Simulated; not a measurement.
This was printed by a script on the program's Python interface, for a convergence test of the k-point mesh of GaP, space group P6_3mc. What did the script look like? Level of theory (first run): PBEsol, PAW, the default cutoff (420 eV here), 3×3×1 k-points, fixed occupations. The script varies mesh: (3, 3, 1), (3, 3, 2), (6, 6, 2), (6, 6, 4), (12, 12, 4), (12, 12, 6).

```xyz
4
Lattice="3.8417 0.0000 0.0000 -1.9209 3.3270 0.0000 0.0000 0.0000 6.3329" Properties=species:S:1:pos:R:3 pbc="T T T"
Ga    1.9209    1.1090    3.1668
Ga    0.0000    2.2180    0.0003
P     1.9209    1.1090    5.5346
P     0.0000    2.2180    2.3682
```

```console
$ python kconv_gap.py
DeckWarning: basis.ecutwfc = 420 eV, auto-derived from the records' recommended cutoffs: set by Ga (normal level)
        mesh   F/atom (eV)    iterations  gap by band count (eV)      k-points
   (3, 3, 1)   -2241.95382             7                   1.225             3
   (3, 3, 2)   -2241.88861             7                   1.222             6
   (6, 6, 2)   -2242.01932             7                   1.270            14
   (6, 6, 4)   -2242.01560             7                   1.270            21
 (12, 12, 4)   -2242.02018             7                   1.273            57
 (12, 12, 6)   -2242.02008             7                   1.273            76
(3, 3, 1): +66.26 meV/atom
(3, 3, 2): +131.47 meV/atom
(6, 6, 2): +0.76 meV/atom  (within 1 meV)
(6, 6, 4): +4.49 meV/atom
(12, 12, 4): -0.09 meV/atom  (within 1 meV)
```
(Warnings from the package without file and line.)

The script that was run (others could print the same):

The script, `kconv_gap.py`:
```python
"""k-point test for GaP."""

import dft as az
import matplotlib.pyplot as plt

xtal = (
    az.Lattice.of((3.84171888, 0.0, 0.0), (-1.92085944, 3.32702615, 0.0), (0.0, 0.0, 6.33293273))
    .atom("Ga", (2 / 3, 1 / 3, 0.50005449))
    .atom("Ga", (1 / 3, 2 / 3, 5.449e-05))
    .atom("P", (2 / 3, 1 / 3, 0.87394551))
    .atom("P", (1 / 3, 2 / 3, 0.37394551))
)

model = (
    xtal.calculation()
    .functional("pbesol")
    .occupations("fixed")
    .band_table()
)

rows = []
for value in [(3, 3, 1), (3, 3, 2), (6, 6, 2), (6, 6, 4), (12, 12, 4), (12, 12, 6)]:
    summary = model.kpoints(mesh=value).run(threads=1).report
    rows.append((value, summary["free_energy_ev"] / len(summary["lattice"]["sites"]), summary["n_iterations"], summary["gap_by_band_count_ev"], summary["n_kpoints"]))

print("        mesh   F/atom (eV)    iterations  gap by band count (eV)      k-points")
for row in rows:
    print(f"{str(row[0]):>12s}  {row[1]:12.5f}  {row[2]:12d}  {row[3]:22.3f}  {row[4]:12d}")

# the last row is the reference
for row in rows[:-1]:
    shift = 1000 * (row[1] - rows[-1][1])
    print(f"{row[0]}: {shift:+.2f} meV/atom" + ("  (within 1 meV)" if abs(shift) < 1 else ""))
plt.figure(figsize=(4.5, 3))
plt.plot([str(row[0]) for row in rows], [1000 * (row[1] - rows[-1][1]) for row in rows], "o-")
plt.xlabel("mesh")
plt.ylabel("F - F(last) (meV/atom)")
plt.tight_layout()
plt.savefig("kconv.png", dpi=100)
```

From 12×12×4 on it stays within 1 meV an atom of the value at 12×12×6; the first row (3×3×1) is off by 66.3 meV and the last but one by 0.09 meV. That rests on few rows after larger swings, so the series isn't shown to be converged. It goes up and down, since the sum over k-points isn't variational.

Notes:
- Semilocal gaps usually lie well under measured ones.
- A row within the bound is followed by one outside it, so the series isn't shown to be converged.
- The structure comes from a database of computed cells and needn't be a stable or known phase.
- Gaps and levels are Kohn-Sham values on a finite set of k-points, without spin-orbit coupling.
- Shifts are counted from the finest mesh, which is itself no proven limit.
- It ran for 22 s on 1 thread of Intel(R) Xeon(R) Processor @ 2.30GHz (shared host), peak memory 0.59 GiB.
